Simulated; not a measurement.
Geometry optimisation, DFT PBE-D3(BJ), scalar-relativistic, plane waves, PAW.

Input file:

```yaml
crystal:
  lattice:
    - [7.6015, 0.0, 0.0]
    - [-3.80075, 6.583092, 0.0]
    - [0.0, 0.0, 5.8122]
  atoms:
    - { symbol: Si, position: [0.768482, 0.174583, 0.125] }
    - { symbol: Si, position: [0.593899, 0.768482, 0.375] }
    - { symbol: Si, position: [0.825417, 0.593899, 0.125] }
    - { symbol: Si, position: [0.231518, 0.825417, 0.375] }
    - { symbol: Si, position: [0.406101, 0.231518, 0.125] }
    - { symbol: Si, position: [0.174583, 0.406101, 0.375] }
    - { symbol: "N", position: [0.03051, 0.3303, 0.125] }
    - { symbol: "N", position: [0.70021, 0.03051, 0.375] }
    - { symbol: "N", position: [0.6697, 0.70021, 0.125] }
    - { symbol: "N", position: [0.96949, 0.6697, 0.375] }
    - { symbol: "N", position: [0.29979, 0.96949, 0.125] }
    - { symbol: "N", position: [0.3303, 0.29979, 0.375] }
    - { symbol: "N", position: [0.6666667, 0.3333333, 0.125] }
    - { symbol: "N", position: [0.3333333, 0.6666667, 0.375] }
    - { symbol: Si, position: [0.768482, 0.174583, 0.625] }
    - { symbol: Si, position: [0.593899, 0.768482, 0.875] }
    - { symbol: Si, position: [0.825417, 0.593899, 0.625] }
    - { symbol: Si, position: [0.231518, 0.825417, 0.875] }
    - { symbol: Si, position: [0.406101, 0.231518, 0.625] }
    - { symbol: Si, position: [0.174583, 0.406101, 0.875] }
    - { symbol: "N", position: [0.03051, 0.3303, 0.625] }
    - { symbol: "N", position: [0.70021, 0.03051, 0.875] }
    - { symbol: "N", position: [0.6697, 0.70021, 0.625] }
    - { symbol: "N", position: [0.96949, 0.6697, 0.875] }
    - { symbol: "N", position: [0.29979, 0.96949, 0.625] }
    - { symbol: "N", position: [0.3303, 0.29979, 0.875] }
    - { symbol: "N", position: [0.6666667, 0.3333333, 0.625] }
    - { symbol: "N", position: [0.3333333, 0.6666667, 0.875] }
    - { symbol: Si, position: [-0.0026267, -0.0028587, -0.0058594] }
basis:
  ecutwfc: 420.0
kpoints:
  mp_grid: { grid: [2, 2, 2] }
hamiltonian:
  xc: pbe
  dispersion: d3bj
  pseudopotentials: { kind: paw, paw: { folder: soft_1 } }
scf:
  occupations: { method: gaussian, width: 0.05 }
  lower_state_search: "off"
relax:
  f_tol: 0.03
  max_steps: 60
  adjacent_minimum: "off"
```

Command:

```bash
$ dft run input.yaml --threads 2 --pin off --max-ram 5120MiB --backend cpu --events-out ev --progress --plain --runs-dir out
```

Task: Where does it end, and by what steps?

Result: It converged. Limits of this set-up: coarse k mesh, a small cell, in which the defect meets its images. After 3 steps the energy has fallen by 0.343 eV; N7 moved furthest, 0.08 Å.

```json
{"step": "0", "energy less start (eV)": "0.0000", "largest force component (eV/Å)": "0.839", "accepted": "yes"}
{"step": "1", "energy less start (eV)": "-0.2690", "largest force component (eV/Å)": "0.366", "accepted": "yes"}
{"step": "2", "energy less start (eV)": "-0.3409", "largest force component (eV/Å)": "0.097", "accepted": "yes"}
{"step": "3", "energy less start (eV)": "-0.3429", "largest force component (eV/Å)": "0.027", "accepted": "yes"}
```

```xyz
29
Lattice="7.6015 0.0000 0.0000 -3.8007 6.5831 0.0000 0.0000 0.0000 5.8122" Properties=species:S:1:pos:R:3
Si 5.149 1.130 0.762
Si 1.598 5.039 2.164
Si 4.048 3.893 0.763
Si -1.363 5.447 2.165
Si 2.206 1.558 0.762
Si -0.236 2.679 2.165
N -1.073 2.228 0.695
N 5.172 0.179 2.206
N 2.408 4.540 0.694
N 4.859 4.389 2.206
N -1.336 6.398 0.695
N 1.369 2.012 2.205
N 3.801 2.194 0.779
N 0.000 4.388 2.144
Si 5.163 1.135 3.646
Si 1.595 5.024 5.047
Si 4.036 3.904 3.646
Si -1.347 5.451 5.048
Si 2.202 1.543 3.645
Si -0.247 2.689 5.048
N -1.059 2.192 3.605
N 5.136 0.184 5.115
N 2.430 4.569 3.604
N 4.872 4.357 5.115
N -1.373 6.403 3.605
N 1.392 2.041 5.115
N 3.800 2.194 3.666
N 0.000 4.388 5.030
Si -0.002 -0.003 -0.001
```

Time of the run: 7.3 s on 2 threads of AMD EPYC 9R45 96-Core Processor (Zen 5) (shared host), peak memory 0.76 GiB.
